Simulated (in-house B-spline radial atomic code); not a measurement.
# Pu⁶²⁺: excited configurations

Wanted: excitation energies of Pu⁶²⁺ as differences of total energies (ΔSCF).

Program: in-house B-spline radial atomic code version 1. Level of theory: Dirac-Hartree-Fock, average of configuration, Fermi nucleus, basis-set limit. These are calculated values, not measurements, unless marked.

### 1 The atom as given

* element: plutonium (Z = 94)
* charge: +62
* electrons: 32
* configuration: [Ar] 3d10 4s2 4p2
* Hamiltonian: Dirac-Coulomb
* nucleus: Fermi, rms radius 5.895 fm

Outer shells as boxes (Hund's rule):

[Ar] 3d10 4s2 4p2
```
[Ar] core
3d [↑↓][↑↓][↑↓][↑↓][↑↓]
4s [↑↓]
4p [↑ ][↑ ][  ]
```

The boxes draw the filling by Hund's rule, which heavy ions in jj coupling don't follow; these runs average over all states of the configuration.

The run's settings:

```ini
Z = 94
electrons = 32.0
configuration = [Ar] 3d10 4s2 4p2
hamiltonian = dirac
method = hf
spin_polarised = False
nucleus = fermi
rms_radius = 5.8948
mass_number = 244
atomic_mass = 244.064204401
speed_of_light = 137.035999084
```

From the earlier run of the reference: total energy -26371.736710 hartree. Levels, eight at most:

```csv
orbital,occupation,energy (eV),<r> (bohr)
3s1/2,2,-9590.48,0.1398
3p1/2,2,-9223.79,0.1312
3p3/2,4,-8179.18,0.1485
3d3/2,4,-7628.53,0.1277
3d5/2,6,-7417.83,0.1328
4s1/2,2,-4664.28,0.2783
4p1/2,0.666667,-4511.63,0.2728
4p3/2,1.33333,-4154.56,0.2971
```

### 2 [Ne] 3s2 3p5 3d10 4s2 4p2 5s1

The settings differ from step 1 so:

```diff
@@ -2,3 +2,3 @@
 electrons = 32.0
-configuration = [Ar] 3d10 4s2 4p2
+configuration = [Ne] 3s2 3p5 3d10 4s2 4p2 5s1
 hamiltonian = dirac
```

The program writes no log. Results of the run, from its result record (rounded, main fields):

```text
{
  "status": "converged",
  "iterations": 8,
  "energy [hartree]": {"total": -26160.7802855, "kinetic": 33041.061811, "nuclear": -63015.5172834, "coulomb": 4135.94419112, "exact_exchange": -322.269004232},
  "breit [hartree]": {"gaunt": 41.98688, "retardation": -4.226174, "frequency_dependence": -1.056853},
  "qed [hartree]": {"self_energy": 37.18437, "uehling": -9.609703, "wichmann_kroll": 0.524049},
  "total_with_corrections [hartree]": -26095.9417062,
  "orbitals [hartree, bohr; first row names the columns]": [
    ["name", "occ", "eps", "<r>"],
    ["1s1/2", 2.0, -4655.8862, 0.013224],
    ["2s1/2", 2.0, -999.75196, 0.054531],
    ["2p1/2", 2.0, -969.4887, 0.044106],
    ["2p3/2", 4.0, -811.87353, 0.054511],
    ["3s1/2", 2.0, -355.33458, 0.13946],
    ["3p1/2", 1.6667, -342.36296, 0.13073],
    ["3p3/2", 3.3333, -303.75134, 0.14783],
    ["3d3/2", 4.0, -283.70129, 0.12713],
    ["3d5/2", 6.0, -275.90164, 0.13219],
    ["4s1/2", 2.0, -173.02658, 0.27669],
    ["4p1/2", 0.66667, -167.40516, 0.27117],
    ["4p3/2", 1.3333, -154.08625, 0.29543],
    ["5s1/2", 1.0, -102.25881, 0.4636]
  ],
  "sum_r [bohr^k]": {"-1": 670.5562, "1": 4.324672, "2": 0.987839},
  "energy_minus_base [hartree]": 210.956424,
  "energy_minus_base_with_corrections [hartree]": 210.441179
}
```

Run time: 0.45 s. Hardware: 1 thread, shared host.

energy_minus_base is the energy less that of the reference run.

### 3 Run with [Ar] 3d10 4s1 4p2 4d1

The settings differ from step 2 so:

```diff
@@ -2,3 +2,3 @@
 electrons = 32.0
-configuration = [Ne] 3s2 3p5 3d10 4s2 4p2 5s1
+configuration = [Ar] 3d10 4s1 4p2 4d1
 hamiltonian = dirac
```

Results of the run:

```text
{
  "status": "converged",
  "iterations": 8,
  "energy [hartree]": {"total": -26342.8454587, "kinetic": 33207.0499806, "nuclear": -63473.4081931, "coulomb": 4254.50279815, "exact_exchange": -330.990044309},
  "breit [hartree]": {"gaunt": 42.53242, "retardation": -4.307489, "frequency_dependence": -1.090549},
  "qed [hartree]": {"self_energy": 36.96939, "uehling": -9.539059, "wichmann_kroll": 0.5205894},
  "total_with_corrections [hartree]": -26277.7244184,
  "orbitals [hartree, bohr; first row names the columns]": [
    ["name", "occ", "eps", "<r>"],
    ["1s1/2", 2.0, -4650.308, 0.013225],
    ["2s1/2", 2.0, -994.90954, 0.05457],
    ["2p1/2", 2.0, -964.64022, 0.0441],
    ["2p3/2", 4.0, -807.19668, 0.054505],
    ["3s1/2", 2.0, -352.37533, 0.13998],
    ["3p1/2", 2.0, -339.00194, 0.13122],
    ["3p3/2", 4.0, -300.61636, 0.14847],
    ["3d3/2", 4.0, -280.4055, 0.1277],
    ["3d5/2", 6.0, -272.66335, 0.13281],
    ["4s1/2", 1.0, -171.61746, 0.27812],
    ["4p1/2", 0.66667, -165.68747, 0.27278],
    ["4p3/2", 1.3333, -152.56042, 0.29725],
    ["4d3/2", 0.4, -144.12097, 0.2827],
    ["4d5/2", 0.6, -141.45076, 0.28915]
  ],
  "sum_r [bohr^k]": {"-1": 675.4259, "1": 4.028623, "2": 0.7849354},
  "energy_minus_base [hartree]": 28.8912513,
  "energy_minus_base_with_corrections [hartree]": 28.6584664
}
```

It took 0.51 s on 1 thread, shared host.

Radial density 4πr²n(r) and radial functions P(r) = rR(r):

```
r (bohr)      4πr²n    4s1/2    4p3/2    4d5/2
 0.00108      28.21   0.3700   0.0092   0.0001
 0.00155      43.88   0.4550   0.0176   0.0002
 0.00223      65.72   0.5447   0.0338   0.0005
 0.00320      92.76   0.6237   0.0635   0.0013
 0.00460      121.2   0.6667   0.1173   0.0035
 0.00660      142.0   0.6312   0.2095   0.0095
 0.00947      145.7   0.4626   0.3577   0.0251
  0.0136      133.3   0.1134   0.5717   0.0636
  0.0195      128.0  -0.3932   0.8217   0.1522
  0.0280      153.2  -0.8795   0.9940   0.3380
  0.0402      178.3  -0.9500   0.8509   0.6690
  0.0577      152.9  -0.2240   0.1530   1.1142
  0.0828      137.5   1.0058  -0.9209   1.4012
   0.119      157.4   1.3428  -1.3576   0.9632
   0.171      94.57  -0.2859  -0.0868  -0.4967
   0.245      34.46  -2.1406   1.8361  -1.9602
   0.352      14.24  -1.7866   1.9437  -1.8352
   0.505      1.376  -0.4808   0.6653  -0.6508
   0.725    0.01156  -0.0334   0.0626  -0.0694
    1.04  3.507e-06  -0.0004   0.0010  -0.0014
```

Clear maxima of the radial density (full grid of the record): 0.0079, 0.040, 0.12 bohr.

X-ray form factor of the spherical density:

| sinθ/λ (1/Å) | f (electrons) |
| --- | --- |
| 0 | 32.000 |
| 0.1 | 31.942 |
| 0.2 | 31.770 |
| 0.3 | 31.488 |
| 0.4 | 31.100 |
| 0.6 | 30.043 |
| 0.8 | 28.678 |
| 1 | 27.099 |
| 1.4 | 23.659 |
| 1.8 | 20.305 |
| 2.5 | 15.384 |
| 4 | 8.700 |
| 6 | 5.303 |

### 4 [Ar] 3d9 4s2 4p2 4f1

The settings differ from step 3 so:

```diff
@@ -2,3 +2,3 @@
 electrons = 32.0
-configuration = [Ar] 3d10 4s1 4p2 4d1
+configuration = [Ar] 3d9 4s2 4p2 4f1
 hamiltonian = dirac
```

Results of the run:

```text
{
  "status": "converged",
  "iterations": 8,
  "energy [hartree]": {"total": -26228.8593715, "kinetic": 33135.6056227, "nuclear": -63214.1621285, "coulomb": 4174.18543735, "exact_exchange": -324.488303087},
  "breit [hartree]": {"gaunt": 42.28106, "retardation": -4.272511, "frequency_dependence": -1.086213},
  "qed [hartree]": {"self_energy": 37.17495, "uehling": -9.594712, "wichmann_kroll": 0.5234566},
  "total_with_corrections [hartree]": -26163.7974283,
  "orbitals [hartree, bohr; first row names the columns]": [
    ["name", "occ", "eps", "<r>"],
    ["1s1/2", 2.0, -4653.8835, 0.013225],
    ["2s1/2", 2.0, -998.56872, 0.054537],
    ["2p1/2", 2.0, -968.28119, 0.044079],
    ["2p3/2", 4.0, -810.74492, 0.054462],
    ["3s1/2", 2.0, -354.39091, 0.13947],
    ["3p1/2", 2.0, -341.01102, 0.13081],
    ["3p3/2", 4.0, -302.35806, 0.14798],
    ["3d3/2", 3.6, -282.72545, 0.12712],
    ["3d5/2", 5.4, -274.90154, 0.1322],
    ["4s1/2", 2.0, -172.07863, 0.27739],
    ["4p1/2", 0.66667, -166.5188, 0.27176],
    ["4p3/2", 1.3333, -153.28731, 0.29607],
    ["4f5/2", 0.42857, -133.12936, 0.25656],
    ["4f7/2", 0.57143, -132.28485, 0.25941]
  ],
  "sum_r [bohr^k]": {"-1": 672.6691, "1": 4.134412, "2": 0.8276759},
  "energy_minus_base [hartree]": 142.877339,
  "energy_minus_base_with_corrections [hartree]": 142.585457
}
```

Wall time 0.58 s (1 thread, shared host).

### 5 [Ar] 3d10 4s1 4p2 7f1

The settings differ from step 4 so:

```diff
@@ -2,3 +2,3 @@
 electrons = 32.0
-configuration = [Ar] 3d9 4s2 4p2 4f1
+configuration = [Ar] 3d10 4s1 4p2 7f1
 hamiltonian = dirac
```

Results of the run:

```text
{
  "status": "converged",
  "iterations": 8,
  "energy [hartree]": {"total": -26242.3141043, "kinetic": 33104.1213901, "nuclear": -63190.4871779, "coulomb": 4173.53339813, "exact_exchange": -329.481714636},
  "breit [hartree]": {"gaunt": 42.41338, "retardation": -4.28546, "frequency_dependence": -1.090566},
  "qed [hartree]": {"self_energy": 36.97269, "uehling": -9.540546, "wichmann_kroll": 0.5206696},
  "total_with_corrections [hartree]": -26177.288203,
  "orbitals [hartree, bohr; first row names the columns]": [
    ["name", "occ", "eps", "<r>"],
    ["1s1/2", 2.0, -4653.345, 0.013225],
    ["2s1/2", 2.0, -997.82969, 0.054562],
    ["2p1/2", 2.0, -967.59832, 0.044093],
    ["2p3/2", 4.0, -810.10888, 0.054492],
    ["3s1/2", 2.0, -354.85337, 0.13987],
    ["3p1/2", 2.0, -341.51922, 0.1311],
    ["3p3/2", 4.0, -303.05244, 0.14829],
    ["3d3/2", 4.0, -282.92718, 0.12754],
    ["3d5/2", 6.0, -275.16055, 0.13264],
    ["4s1/2", 1.0, -173.40028, 0.27731],
    ["4p1/2", 0.66667, -167.46002, 0.2719],
    ["4p3/2", 1.3333, -154.23343, 0.2962],
    ["7f5/2", 0.42857, -42.059866, 1.0266],
    ["7f7/2", 0.57143, -41.900686, 1.0311]
  ],
  "sum_r [bohr^k]": {"-1": 672.4161, "1": 4.765541, "2": 1.886341},
  "energy_minus_base [hartree]": 129.422606,
  "energy_minus_base_with_corrections [hartree]": 129.094682
}
```

Wall time 0.6 s (1 thread, shared host).

### 6 Configuration [Ne] 3s2 3p5 3d10 4s2 4p2 6s1

The settings differ from step 5 so:

```diff
@@ -2,3 +2,3 @@
 electrons = 32.0
-configuration = [Ar] 3d10 4s1 4p2 7f1
+configuration = [Ne] 3s2 3p5 3d10 4s2 4p2 6s1
 hamiltonian = dirac
```

Results of the run:

```text
{
  "status": "converged",
  "iterations": 8,
  "energy [hartree]": {"total": -26126.3640324, "kinetic": 32996.6079105, "nuclear": -62912.7131265, "coulomb": 4111.55310937, "exact_exchange": -321.811925807},
  "breit [hartree]": {"gaunt": 41.94169, "retardation": -4.219777, "frequency_dependence": -1.057619},
  "qed [hartree]": {"self_energy": 37.14441, "uehling": -9.59924, "wichmann_kroll": 0.523513},
  "total_with_corrections [hartree]": -26061.5951023,
  "orbitals [hartree, bohr; first row names the columns]": [
    ["name", "occ", "eps", "<r>"],
    ["1s1/2", 2.0, -4656.831, 0.013224],
    ["2s1/2", 2.0, -1000.5929, 0.05453],
    ["2p1/2", 2.0, -970.36136, 0.044104],
    ["2p3/2", 4.0, -812.72758, 0.054508],
    ["3s1/2", 2.0, -356.06892, 0.13944],
    ["3p1/2", 1.6667, -343.12393, 0.13071],
    ["3p3/2", 3.3333, -304.49451, 0.14779],
    ["3d3/2", 4.0, -284.46852, 0.1271],
    ["3d5/2", 6.0, -276.66355, 0.13215],
    ["4s1/2", 2.0, -173.60182, 0.27652],
    ["4p1/2", 0.66667, -168.02073, 0.27098],
    ["4p3/2", 1.3333, -154.67723, 0.29511],
    ["6s1/2", 1.0, -67.840101, 0.69754]
  ],
  "sum_r [bohr^k]": {"-1": 669.4624, "1": 4.557154, "2": 1.289931},
  "energy_minus_base [hartree]": 245.372678,
  "energy_minus_base_with_corrections [hartree]": 244.787783
}
```

Run time: 0.48 s. Hardware: 1 thread, shared host.

### 7 All configurations in order

| net move | configuration | energy above the reference (eV) | with Breit, QED, recoil (eV) | largest <r> (bohr) |
| --- | --- | --- | --- | --- |
| 4s → 4d | [Ar] 3d10 4s1 4p2 4d1 | 786.17 | 779.84 | 0.297 |
| 4s → 7f | [Ar] 3d10 4s1 4p2 7f1 | 3521.77 | 3512.85 | 1.03 |
| 3d → 4f | [Ar] 3d9 4s2 4p2 4f1 | 3887.89 | 3879.95 | 0.296 |
| 3p → 5s | [Ne] 3s2 3p5 3d10 4s2 4p2 5s1 | 5740.42 | 5726.40 | 0.464 |
| 3p → 6s | [Ne] 3s2 3p5 3d10 4s2 4p2 6s1 | 6676.93 | 6661.01 | 0.698 |

Quantum defects of the promoted electron, δ = n − ζ/√(−2ε) with ζ = 63 and ε its orbital energy in hartree:

| promotion | δ |
| --- | --- |
| 4s → 7f | 0.124 |
| 3p → 5s | 0.595 |
| 3p → 6s | 0.591 |

What this shows: At the bottom stands 4s → 4d (786.17 eV), at the top 3p → 6s (6676.93 eV). Koopmans' estimate of the ionisation threshold is 4154.56 eV; 2 configurations exceed it by over 2 % and could autoionise. Of those tabulated, the defect is largest for 5s (0.59) and least for 7f (0.12). Two partly filled shells share a symmetry and can mix in the average, which may lower the energy, for: 3p → 5s; 3p → 6s. These are averages over configurations, without correlation, not spectroscopic levels.
